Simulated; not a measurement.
**TiGa3: from the listed structure to its properties**

This session takes TiGa3 and sets out to find the equilibrium cell, compute bands, density of states and charges and compare with the cell as listed.

Program: an electronic-structure code. Level of theory: DFT PBE, scalar-relativistic, plane waves, PAW. These are calculated values, not measurements.

### 1 The structure to begin with

It takes space group I4/mmm (No. 139, tetragonal). Conventional cell: a = 3.795 Å, b = 3.795 Å, c = 8.748 Å, α = 90.00°, β = 90.00°, γ = 90.00°. Around Ti (site symmetry 4/mmm) lie 12 Ga at 2.68 to 2.90 Å. Ga (site symmetry 4/mmm) is surrounded by 4 Ti at 2.68 Å and 8 Ga at 2.90 Å. Around Ga (site symmetry -4m2) lie 8 Ga at 2.68 to 2.90 Å and 4 Ti at 2.90 Å.

As a file:

```cif
data_structure
_symmetry_space_group_name_H-M 'P 1'
_symmetry_Int_Tables_number 1
_cell_length_a 5.1316
_cell_length_b 5.1316
_cell_length_c 5.1316
_cell_angle_alpha 136.597
_cell_angle_beta 136.597
_cell_angle_gamma 63.059
_cell_volume 62.99
loop_
_atom_site_label
_atom_site_type_symbol
_atom_site_fract_x
_atom_site_fract_y
_atom_site_fract_z
_atom_site_occupancy
Ti1 Ti 0.00000 0.00000 0.00000 1
Ga1 Ga 0.50000 0.50000 0.00000 1
Ga2 Ga 0.75000 0.25000 0.50000 1
Ga3 Ga 0.25000 0.75000 0.50000 1
```

Source of the structure: the Crystallography Open Database.

### 2 Quick check of gap, pressure and forces

input.yaml

```yaml
crystal:
  lattice:
    - [-1.8975, 1.8975, 4.374]
    - [1.8975, -1.8975, 4.374]
    - [1.8975, 1.8975, -4.374]
  atoms:
    - { symbol: Ti, position: [0.0, 0.0, 0.0] }
    - { symbol: Ga, position: [0.5, 0.5, 0.0] }
    - { symbol: Ga, position: [0.75, 0.25, 0.5] }
    - { symbol: Ga, position: [0.25, 0.75, 0.5] }
basis:
  ecutwfc: 420
kpoints:
  mp_grid: { grid: [6, 6, 6] }
hamiltonian:
  xc: pbe
scf:
  occupations: { method: gaussian, width: 0.1 }
output:
  forces: true
  stress: true
  eigenvalues: true
```

Launch:

```console
> dft run input.yaml --threads 1 --pin off --max-ram 2560MiB --backend cpu --events-out ev --progress --plain --runs-dir out
```

Standard output, shortened:

```text
[...]
SCF converged after 6 iterations
Free energy (F): -13850.214947 eV
[...]
E sigma→0 (E₀):  -13850.212411 eV
Entropy (-TS):   -0.005071 eV (-1.268 meV/atom)
Fermi energy:    12.757621 eV
[...]
--- Forces (eV/Å), atoms counted from 1 ---
  atom   1  Ti    -0.00000000     0.00000000     0.00000000
  atom   2  Ga     0.00000000     0.00000000     0.00000000
  atom   3  Ga    -0.00000000    -0.00000000     0.00000000
  atom   4  Ga     0.00000000    -0.00000000     0.00000000
[...]
--- Stress (GPa, compression-positive) ---
        0.893822       0.000000       0.000000
        0.000000       0.893822      -0.000000
       -0.000000      -0.000000       1.454760
  P = ⅓ Tr σ = 1.0808 GPa (10.808 kbar)
--- Band table (eV; the first three rows and the last of 30) ---
[...]
```

Run time: 5.1 s. Hardware: 1 thread of Arm Neoverse V1, shared host; peak memory 0.36 GiB.

Read-out: pressure 1.1 GPa, largest force 0.00 eV/Å, gap on this mesh none (metal). The gap decides the next run's mesh: 16×16×16 points.

### 3 Full relaxation

Changes to input.yaml since step 2:

```diff
@@ -13,3 +13,3 @@
 kpoints:
-  mp_grid: { grid: [6, 6, 6] }
+  mp_grid: { grid: [16, 16, 16] }
 hamiltonian:
@@ -22 +22,10 @@
   eigenvalues: true
+  write_density: true
+  write_potential: true
+  elf: true
+  volumetric_format: npy
+relax:
+  adjacent_minimum: "off"
+  f_tol: 0.005
+  max_steps: 80
+  cell: { stress_tol: 0.05 }
```

Launch:

```console
> dft run input.yaml --threads 1 --pin off --max-ram 2560MiB --backend cpu --events-out ev --progress --plain --runs-dir out
```

Standard output:

```text
Warning: RAYON_NUM_THREADS=1 ignored (pool sized by the plan → 1); use --threads N
Engine: dft, aarch64-unknown-linux-gnu
Pseudopotentials: kind: paw
Pseudopotential: Ti, paw, valence charge 12, recommended cutoff 420 eV (normal), Ti.paw
Pseudopotential: Ga, paw, valence charge 13, recommended cutoff 420 eV (normal), Ga.paw
Functional definition: PBE
  parameter kappa = 0.804
  parameter beta = 0.06672455060314922
  exchange = pbe_x(kappa = kappa, mu = beta*pi^2/3)
  correlation = pbe_c(beta = beta)
Crystal: 4 atoms, lattice volume = 62.994 Å³
Basis set: ecut = 420 eV, 1227 PW (Γ), exchange–correlation on 72×72×72 points (8 copies of the dense FFT grid, shifted against one another)
Bands: 31, of which v1, the nominal top of the filled ones, is band 26 counted from 1 (25 counted from 0)
Symmetry: 16 space group operations
Space group: I4/mmm (ITA 139), of the structure as read, at distance tolerance 4.0e-5 Å
k-points: 349 of 4096
Non-local potential: Ti, projectors of the file, l = 0: 3, l = 1: 2, l = 2: 3, l = 3: 1
Non-local potential: Ga, projectors of the file, l = 0: 2, l = 1: 2, l = 2: 3, l = 3: 1
PAW form: soft (Blöchl's): semilocal exchange-correlation on the pseudo side does not see the compensation charge
PAW one-centre angular grid: Ti, 590 points (default); XC on 64 Gauss nodes
PAW one-centre angular grid: Ga, 590 points (default); XC on 64 Gauss nodes
Initial density: superposition of atomic densities (neutral atoms: chi_scale 0, normalization atom), corrected by the library's trained network
Initial wavefunctions: pseudopotential atomic-orbital guess
Functional: x = pbe(κ = 0.804, μ = 0.2195149727645171), c = pbe(β = 0.06672455060314922)
SCF iter   1: F=—  HF=-13850.211222 eV  |F-HF|=—  |Δ(HF+E_count)|=         —  Δρ=2.54e-3  dr2=4.15e-3  ethr=1.77e-3  ⟨swp⟩=5.6  Hψ=44706  notcnv=0
preconditioner: auto → Kerker (q_TF=auto, 2.634 Å⁻¹)  [metal: Δε(μ)=0.017 eV  Ē_g=13.742 eV  σ=0.100 eV  W_gap=0.10  n_scr=14 (ndim 8)  ℏωp=30.7 eV  f_vac=0.000  D(μ)=1.49/eV (n_scr^D=10)]
SCF iter   2: F=—  HF=-13850.211062 eV  |F-HF|=—  |Δ(HF+E_count)|=   1.60e-4  Δρ=1.43e-3  dr2=1.33e-3  ethr=8.14e-6  ⟨swp⟩=1.3  Hψ=14209  notcnv=0
SCF iter   3: F=—  HF=-13850.211020 eV  |F-HF|=—  |Δ(HF+E_count)|=   4.17e-5  Δρ=2.74e-4  dr2=6.25e-5  ethr=2.62e-6  ⟨swp⟩=2.0  Hψ=11783  notcnv=0
SCF iter   4: F=—  HF=-13850.211020 eV  |F-HF|=—  |Δ(HF+E_count)|=   6.18e-7  Δρ=1.40e-4  dr2=9.27e-6  ethr=1.23e-7  ⟨swp⟩=2.0  Hψ=17922  notcnv=0
SCF iter   5: F=—  HF=-13850.211009 eV  |F-HF|=—  |Δ(HF+E_count)|=   1.07e-5  Δρ=4.47e-5  dr2=1.68e-6  ethr=1.82e-8  ⟨swp⟩=2.0  Hψ=17792  notcnv=0
SCF iter   6: F=-13850.211009 eV  HF=-13850.211009 eV  |F-HF|=1.67e-8  |Δ(HF+E_count)|=   2.14e-7  Δρ=1.01e-5  dr2=6.89e-8  ethr=1.96e-10  ⟨swp⟩=9.2  Hψ=78948  notcnv=0
SCF 1 converged in 6 iterations: F = -13850.211009 eV  dr2 = 6.89e-8
relax step   1: F+E_penalty+E_count = -13850.21100890 eV  Δ(F+E_penalty+E_count) = +0.000e0 eV  max|allowed force component| = 1.214e-17 eV/Å  Δτ_max = 0.0000 Å  P = +1.158 GPa  Ω = 62.994 Å³  (6 SCF iters, dr2 threshold 1.00e-7 eV, accepted)
Crystal: 4 atoms, lattice volume = 64.071 Å³
Basis set: ecut = 420 eV, 1267 PW (Γ), exchange–correlation on 72×72×72 points (8 copies of the dense FFT grid, shifted against one another)
Initial density: handed on by an earlier stage of this run
Initial wavefunctions: those handed on with the density
iter 1 solved again at ethr=7.79e-6 eV; its pass at ethr=3.10e-3 eV (dr2=3.97e-3 eV) is discarded
SCF iter   1: F=—  HF=-13850.213915 eV  |F-HF|=—  |Δ(HF+E_count)|=         —  Δρ=1.65e-3  dr2=3.45e-3  ethr=7.79e-6  ⟨swp⟩=1.6  Hψ=50604  notcnv=0
preconditioner: auto → Kerker (q_TF=auto, 2.626 Å⁻¹)  [metal: Δε(μ)=0.008 eV  Ē_g=13.691 eV  σ=0.100 eV  W_gap=0.05  n_scr=14 (ndim 8)  ℏωp=30.4 eV  f_vac=0.000  D(μ)=1.49/eV (n_scr^D=10)]
SCF iter   2: F=—  HF=-13850.213462 eV  |F-HF|=—  |Δ(HF+E_count)|=   4.53e-4  Δρ=8.86e-4  dr2=1.02e-3  ethr=6.77e-6  ⟨swp⟩=1.3  Hψ=10923  notcnv=0
SCF iter   3: F=—  HF=-13850.213284 eV  |F-HF|=—  |Δ(HF+E_count)|=   1.78e-4  Δρ=3.60e-4  dr2=1.11e-4  ethr=2.00e-6  ⟨swp⟩=2.1  Hψ=17473  notcnv=0
SCF iter   4: F=—  HF=-13850.213219 eV  |F-HF|=—  |Δ(HF+E_count)|=   6.44e-5  Δρ=1.30e-4  dr2=8.77e-6  ethr=2.18e-7  ⟨swp⟩=2.0  Hψ=18298  notcnv=0
SCF iter   5: F=—  HF=-13850.213219 eV  |F-HF|=—  |Δ(HF+E_count)|=   2.46e-7  Δρ=3.03e-5  dr2=4.41e-7  ethr=1.72e-8  ⟨swp⟩=2.0  Hψ=18668  notcnv=0
SCF iter   6: F=-13850.213219 eV  HF=-13850.213219 eV  |F-HF|=6.01e-8  |Δ(HF+E_count)|=   4.60e-8  Δρ=8.72e-6  dr2=3.04e-8  ethr=7.84e-10  ⟨swp⟩=8.9  Hψ=76441  notcnv=0
SCF 2 converged in 6 iterations: F = -13850.213219 eV  dr2 = 3.04e-8
relax step   2: F+E_penalty+E_count = -13850.21321924 eV  Δ(F+E_penalty+E_count) = -2.210e-3 eV  max|allowed force component| = 1.648e-17 eV/Å  Δτ_max = 0.0000 Å  P = -0.475 GPa  Ω = 64.071 Å³  energy of the carried Pulay correction = -3.790e-4 eV  (6 SCF iters, dr2 threshold 4.00e-7 eV, accepted)
Crystal: 4 atoms, lattice volume = 63.743 Å³
Basis set: ecut = 420 eV, 1251 PW (Γ), exchange–correlation on 72×72×72 points (8 copies of the dense FFT grid, shifted against one another)
iter 1 solved again at ethr=5.93e-7 eV; its pass at ethr=3.10e-3 eV (dr2=3.02e-4 eV) is discarded
SCF iter   1: F=—  HF=-13850.214213 eV  |F-HF|=—  |Δ(HF+E_count)|=         —  Δρ=5.14e-4  dr2=3.17e-4  ethr=5.93e-7  ⟨swp⟩=2.1  Hψ=50298  notcnv=0
preconditioner: auto → Kerker (q_TF=auto, 2.629 Å⁻¹)  [metal: Δε(μ)=0.006 eV  Ē_g=13.666 eV  σ=0.100 eV  W_gap=0.04  n_scr=14 (ndim 8)  ℏωp=30.5 eV  f_vac=0.000  D(μ)=1.50/eV (n_scr^D=10)]
SCF iter   2: F=—  HF=-13850.214171 eV  |F-HF|=—  |Δ(HF+E_count)|=   4.17e-5  Δρ=2.80e-4  dr2=9.33e-5  ethr=5.93e-7  ⟨swp⟩=1.3  Hψ=10943  notcnv=0
SCF iter   3: F=—  HF=-13850.214155 eV  |F-HF|=—  |Δ(HF+E_count)|=   1.64e-5  Δρ=1.17e-4  dr2=1.15e-5  ethr=1.83e-7  ⟨swp⟩=2.0  Hψ=17523  notcnv=0
SCF iter   4: F=—  HF=-13850.214148 eV  |F-HF|=—  |Δ(HF+E_count)|=   6.57e-6  Δρ=3.94e-5  dr2=8.62e-7  ethr=2.25e-8  ⟨swp⟩=2.0  Hψ=18292  notcnv=0
iter 5 did not close the SCF: its close was put off for the readings that it lacked (scf_convergence_deferred on its scf_iter line)
SCF iter   5: F=-13850.214148 eV  HF=-13850.214148 eV  |F-HF|=3.33e-8  |Δ(HF+E_count)|=   4.69e-9  Δρ=1.05e-5  dr2=5.42e-8  ethr=1.69e-9  ⟨swp⟩=2.0  Hψ=18667  notcnv=0
SCF iter   6: F=-13850.214148 eV  HF=-13850.214148 eV  |F-HF|=9.14e-9  |Δ(HF+E_count)|=   5.63e-9  Δρ=3.16e-6  dr2=3.78e-9  ethr=1.06e-10  ⟨swp⟩=5.4  Hψ=66476  notcnv=0
the search or the solves at the SCF's close seem to have found levels that the self-consistency loop had missed (the run counts 1). By its estimate they hold under 1e-12 electrons; where the run keeps them, the occupations were computed again with them
SCF 3 converged in 6 iterations: F = -13850.214148 eV  dr2 = 3.78e-9
relax step   3: F+E_penalty+E_count = -13850.21414800 eV  Δ(F+E_penalty+E_count) = -9.288e-4 eV  max|allowed force component| = 1.561e-17 eV/Å  Δτ_max = 0.0000 Å  P = -0.000 GPa  Ω = 63.743 Å³  energy of the carried Pulay correction = -2.630e-4 eV  (6 SCF iters, dr2 threshold 4.00e-7 eV, accepted)
Initial wavefunctions: pseudopotential atomic-orbital guess (no wavefunctions were taken with the density)
iter 1 solved again at ethr=2.96e-9 eV; its pass at ethr=3.10e-3 eV (dr2=1.51e-6 eV) is discarded
SCF iter   1: F=—  HF=-13850.214244 eV  |F-HF|=—  |Δ(HF+E_count)|=         —  Δρ=2.88e-4  dr2=1.14e-6  ethr=2.96e-9  ⟨swp⟩=3.4  Hψ=74000  notcnv=0
preconditioner: auto → Kerker (q_TF=auto, 2.629 Å⁻¹)  [metal: Δε(μ)=0.005 eV  Ē_g=13.676 eV  σ=0.100 eV  W_gap=0.03  n_scr=14 (ndim 8)  ℏωp=30.5 eV  f_vac=0.000  D(μ)=1.50/eV (n_scr^D=10)]
SCF iter   2: F=—  HF=-13850.214366 eV  |F-HF|=—  |Δ(HF+E_count)|=   1.21e-4  Δρ=1.47e-4  dr2=3.63e-7  ethr=2.24e-9  ⟨swp⟩=2.2  Hψ=15855  notcnv=0
SCF iter   3: F=—  HF=-13850.214407 eV  |F-HF|=—  |Δ(HF+E_count)|=   4.09e-5  Δρ=1.86e-5  dr2=9.01e-9  ethr=7.11e-10  ⟨swp⟩=2.0  Hψ=15999  notcnv=0
SCF iter   4: F=—  HF=-13850.214407 eV  |F-HF|=—  |Δ(HF+E_count)|=   6.07e-7  Δρ=2.45e-6  dr2=9.80e-10  ethr=1.77e-11  ⟨swp⟩=2.0  Hψ=18344  notcnv=0
SCF iter   5: F=—  HF=-13850.214407 eV  |F-HF|=—  |Δ(HF+E_count)|=   7.95e-9  Δρ=3.42e-7  dr2=2.39e-11  ethr=1.92e-12  ⟨swp⟩=2.0  Hψ=17894  notcnv=0
SCF iter   6: F=-13850.214407 eV  HF=-13850.214407 eV  |F-HF|=9.09e-12  |Δ(HF+E_count)|=  8.91e-11  Δρ=1.08e-7  dr2=4.48e-12  ethr=1.00e-12  ⟨swp⟩=5.2  Hψ=47843  notcnv=0
SCF 4 converged in 6 iterations: F = -13850.214407 eV  dr2 = 4.48e-12
relax step   4: F+E_penalty+E_count = -13850.21440718 eV  Δ(F+E_penalty+E_count) = -2.592e-4 eV  max|allowed force component| = 6.939e-18 eV/Å  Δτ_max = 0.0000 Å  P = -0.002 GPa  Ω = 63.743 Å³  stress off target by 3.81e-2 GPa  SCF on the basis re-selected at this cell (its energy is not comparable with the rows above)  (6 SCF iters)
basis re-selected at this cell: Δ(F+E_penalty+E_count) = -2.592e-4 eV, ΔP = -0.001 GPa vs the last step (what re-selecting the basis moved, of the pressure what is left beyond the Pulay correction that the steps carried, after the strain that the cell walked since its last selection, with what the two solves' SCF thresholds leave and, on support functions, any second-order correction that the steps lacked; it is no measure of the basis error at this ecutwfc). This SCF's stress stands 3.81e-2 GPa from its target on what of the cell is left free (relax.cell.stress_tol is 5.00e-2 GPa) and its largest allowed force component is 6.94e-18 eV/Å (relax.f_tol is 5.00e-3 eV/Å): within both
SCF converged after 6 iterations
Free energy (F): -13850.214407 eV
Harris-Foulkes:  -13850.214407 eV  (|F-HF|=9.09e-12)
Internal energy: -13850.206929 eV  (E = F + TS)
E sigma→0 (E₀):  -13850.210668 eV
Entropy (-TS):   -0.007478 eV (-1.870 meV/atom)
Fermi energy:    12.580690 eV
--- Per-component energies (eV) ---
  E_band       = -160.497632
  E_kinetic    = 621.534815
  E_local      = -5756.838346  (includes V_loc(G=0)·N_el)
  E_nonlocal   = 1278.541607
  E_hartree    = 2696.054375
  E_xc         = -307.442575
  E_vxc        = -299.450333  (∫ρ·V_xc dr)
  E_paw        = -7009.388850  (= ΣΔE_a)
  E_vpaw       = -1396.393874  (= ΣTr[D̂ρ^β])
  E_aug_tail   = -0.000212  (compensation charges beyond the density's cutoff)
  E_ewald      = -5372.667742
  E_smearing   = -0.007478  (= −TS)
  E_closure    = -0.000000  (closes the sum)
  Σ components = -13850.214407   (vs F -13850.214407, Δ=0.00e0)
--- Forces (eV/Å), atoms counted from 1 ---
  atom   1  Ti    -0.00000000     0.00000000    -0.00000000
  atom   2  Ga     0.00000000     0.00000000     0.00000000
  atom   3  Ga     0.00000000     0.00000000     0.00000000
  atom   4  Ga    -0.00000000     0.00000000     0.00000000
  max |Σ_I F_I| component: 1.04e-17 eV/Å
--- Stress (GPa, compression-positive) ---
        0.016098       0.000000      -0.000000
        0.000000       0.016098      -0.000000
        0.000000      -0.000000      -0.038103
  P = ⅓ Tr σ = -0.0020 GPa (-0.020 kbar)
--- Band table (eV; the first three rows and the last of 349) ---
  k-point 0: bands = ["-44.2164", "-20.5250", "-20.5250", "-20.4541", "-2.4404", "-2.3164", "-2.2741", "-2.1499", "-2.1499", "-2.1021", "-2.1021", "-2.0393", "-2.0360", "-2.0332", "-1.9222", "-1.8946", "-1.8946", "-1.8809", "-1.7304", "1.3876", "8.5902", "9.4439", "11.3574", "11.3574", "11.4471", "12.9805", "13.6543", "14.6787", "14.6787", "15.5474", "15.9679"]
  k-point 1: bands = ["-44.2163", "-20.5263", "-20.5259", "-20.4540", "-2.4294", "-2.3070", "-2.2662", "-2.1554", "-2.1433", "-2.1031", "-2.1028", "-2.0358", "-2.0316", "-2.0307", "-1.9288", "-1.9030", "-1.8930", "-1.8868", "-1.7448", "1.4715", "8.6487", "9.4433", "10.8010", "11.3272", "11.3284", "13.1929", "13.5718", "14.7347", "14.7630", "15.3480", "15.6151"]
  k-point 2: bands = ["-44.2160", "-20.5297", "-20.5286", "-20.4535", "-2.4016", "-2.2802", "-2.2422", "-2.1685", "-2.1250", "-2.1063", "-2.1051", "-2.0275", "-2.0242", "-2.0186", "-1.9445", "-1.9262", "-1.9034", "-1.8973", "-1.7793", "1.7231", "8.8070", "9.4261", "9.9323", "11.0346", "11.2482", "12.3283", "14.3835", "14.8226", "14.8363", "14.8630", "15.6582"]
  k-point 348: bands = ["-44.2164", "-20.5250", "-20.5250", "-20.4566", "-2.4293", "-2.3761", "-2.2887", "-2.2887", "-2.2154", "-2.1393", "-2.0438", "-2.0271", "-1.9570", "-1.9570", "-1.8926", "-1.8926", "-1.8844", "-1.8291", "-1.7304", "2.8720", "4.0662", "10.5408", "11.4571", "11.4571", "12.4538", "13.4691", "13.4691", "13.6720", "15.5417", "16.7858", "18.1301"]
--- Relaxed structure (3 steps of the walk, 3 accepted, 1 SCFs on fresh bases) ---
  F+E_penalty+E_count = -13850.21440718 eV   max|allowed force component| = 6.939e-18 eV/Å   (the final SCF, on the basis selected at the relaxed cell)
  cell:  # Å, volume = 63.7426 Å³
    - [-1.9006816649573544, 1.9006816649573544, 4.411142160113487]
    - [1.9006816649573544, -1.9006816649573544, 4.411142160113487]
    - [1.9006816649573544, 1.9006816649573544, -4.411142160113487]
  atoms:
    - { symbol: Ti, position: [-2.2709767947049535e-36, 1.3637689834605372e-35, 1.3430681173031459e-35] }
    - { symbol: Ga, position: [0.5, 0.5, 9.045971502181557e-36] }
    - { symbol: Ga, position: [0.75, 0.25, 0.5] }
    - { symbol: Ga, position: [0.25, 0.75, 0.5] }
```

Wall time 3.1 min (1 thread of Arm Neoverse V1, shared host); peak memory 0.77 GiB.

Relaxation path:

```csv
step,energy from step 1 (eV/cell),largest force component (eV/Å),pressure (GPa),volume (Å³)
1,0.0000,0.0000,1.16,62.99
2,-0.0022,0.0000,-0.48,64.07
3,-0.0031,0.0000,0.00,63.74
4,-0.0034,0.0000,0.00,63.74
```

Step 1 is the start. Step 4 repeats the geometry before it on a plane-wave basis chosen anew for that cell, so its energy need not be comparable with the rows above.

Lengths and angles in the start's conventional setting:

|  | before | after | change |
| --- | --- | --- | --- |
| a (Å) | 3.795 | 3.801 | +0.2 % |
| b (Å) | 3.795 | 3.801 | +0.2 % |
| c (Å) | 8.748 | 8.822 | +0.8 % |
| volume (Å³/atom) | 15.75 | 15.94 | +1.2 % |
| shortest distance (Å) | 2.683 | 2.688 | +0.2 % |
| space group (0.01 Å) | I4/mmm | I4/mmm | same |

Forces and stress were held to the start's 16 operations: a distortion of lower symmetry was not tested.

The maps below are laid out on this run's own conventional cell (a, b, c = 3.801, 3.801, 8.822 Å).

Density in a lattice plane of the grid's cell (edges 3.80 and 8.82 Å, at 0.000 of the third edge), which holds Ti and Ga.

Ten even steps from ' ' (0.11 e/Å³) to '@' (52.12 e/Å³):
```
..                  
                    
                    
          ..        
        ::@@::      
          ..        
                    
                    
..                  
@@::              ::
..                  
                    
                    
          ..        
        ::@@::      
          ..        
                    
                    
..                  
....              ..
```
Columns run along the first of these edges and rows up along the second, over one cell in 10 and 20 even steps from the bottom left corner. Atoms in the plane (fractional): Ti at (0.00, 0.00), Ga at (0.00, 0.50), Ga at (0.50, 0.75), Ga at (0.50, 0.25).

ELF in the same plane.

Values, 12 rows by 6 columns:
```
0.52 0.19 0.27 0.43 0.27 0.19
0.25 0.39 0.31 0.23 0.31 0.39
0.21 0.31 0.17 0.38 0.17 0.31
0.13 0.24 0.28 0.23 0.28 0.24
0.21 0.27 0.44 0.43 0.44 0.27
0.54 0.19 0.45 0.33 0.45 0.19
0.21 0.27 0.44 0.43 0.44 0.27
0.13 0.24 0.28 0.23 0.28 0.24
0.21 0.31 0.17 0.38 0.17 0.31
0.25 0.39 0.31 0.23 0.31 0.39
0.52 0.19 0.27 0.43 0.27 0.19
0.00 0.57 0.10 0.33 0.10 0.57
```
Columns run along the first of these edges and rows up along the second, over one cell in 6 and 12 even steps from the bottom left corner. Atoms in the plane (fractional): Ti at (0.00, 0.00), Ga at (0.00, 0.50), Ga at (0.50, 0.75), Ga at (0.50, 0.25).

Both are smooth fields of the valence electrons: close to the nuclei they are not physical.

Outside the cores ELF peaks at 0.48 between the atoms, 1.5 Å from Ga; 0.47 beside Ga, off the lines to its neighbours, 1.3 Å from Ga.

### 4 Variant: dispersion d3bjatm

input.yaml

```yaml
crystal:
  lattice:
    - [-1.900681665, 1.900681665, 4.4111421601]
    - [1.900681665, -1.900681665, 4.4111421601]
    - [1.900681665, 1.900681665, -4.4111421601]
  atoms:
    - { symbol: Ti, position: [0.0, 0.0, 0.0] }
    - { symbol: Ga, position: [0.5, 0.5, 0.0] }
    - { symbol: Ga, position: [0.75, 0.25, 0.5] }
    - { symbol: Ga, position: [0.25, 0.75, 0.5] }
basis:
  ecutwfc: 420
kpoints:
  mp_grid: { grid: [16, 16, 16] }
hamiltonian:
  xc: pbe
  dispersion: d3bjatm
scf:
  occupations: { method: gaussian, width: 0.1 }
output:
  forces: true
  eigenvalues: true
  stress: true
```

Launch:

```console
> dft run input.yaml --threads 1 --pin off --max-ram 2560MiB --backend cpu --events-out ev --progress --plain --runs-dir out
```

Standard output, shortened:

```text
Warning: RAYON_NUM_THREADS=1 ignored (pool sized by the plan → 1); use --threads N
[...]
[... 4 set-up lines as earlier in the session ...]
[...]
Crystal: 4 atoms, lattice volume = 63.743 Å³
Basis set: ecut = 420 eV, 1251 PW (Γ), exchange–correlation on 72×72×72 points (8 copies of the dense FFT grid, shifted against one another)
Bands: 31, of which v1, the nominal top of the filled ones, is band 26 counted from 1 (25 counted from 0)
[... 2 set-up lines as earlier in the session ...]
k-points: 349 of 4096
[...]
SCF iter   1: F=—  HF=-13851.788785 eV  |F-HF|=—  |Δ(HF+E_count)|=         —  Δρ=2.66e-3  dr2=4.62e-3  ethr=1.77e-3  ⟨swp⟩=5.6  Hψ=44336  notcnv=0
[...]
SCF iter   6: F=-13851.788576 eV  HF=-13851.788576 eV  |F-HF|=2.12e-8  |Δ(HF+E_count)|=   2.26e-7  Δρ=9.90e-6  dr2=7.10e-8  ethr=1.96e-10  ⟨swp⟩=6.1  Hψ=52009  notcnv=0
[...]
SCF converged after 6 iterations
Free energy (F): -13851.788576 eV
[...]
E sigma→0 (E₀):  -13851.784837 eV
Entropy (-TS):   -0.007478 eV (-1.870 meV/atom)
Fermi energy:    12.580706 eV
[...]
--- Forces (eV/Å), atoms counted from 1 ---
  atom   1  Ti     0.00000000    -0.00000000    -0.00000000
  atom   2  Ga     0.00000000    -0.00000000     0.00000000
  atom   3  Ga     0.00000000     0.00000000     0.00000000
  atom   4  Ga    -0.00000000     0.00000000    -0.00000000
[...]
--- Stress (GPa, compression-positive) ---
       -3.783045       0.000000       0.000000
        0.000000      -3.783045      -0.000000
        0.000000      -0.000000      -3.874353
  P = ⅓ Tr σ = -3.8135 GPa (-38.135 kbar)
--- Band table (eV; the first three rows and the last of 349) ---
[...]
```

Wall time 39 s (1 thread of Arm Neoverse V1, shared host); peak memory 0.73 GiB.

```tsv
run	ending	energy change	pressure (GPa)	gap (eV)	force (eV/Å)	cycles	time
step 3	converged	0	0.0	0.00	0.00	-	3.1 min
variant	converged	-393.5 meV/atom (offset of the dispersion model)	-3.8	0.00	0.00	6	39 s
```

Changing the dispersion term moves the energy by -393.5 meV/atom, and the pressure goes from 0.0 to -3.8 GPa. The dispersion term adds attraction between atoms and pulls the pressure down.

[end of part 1 of 2]
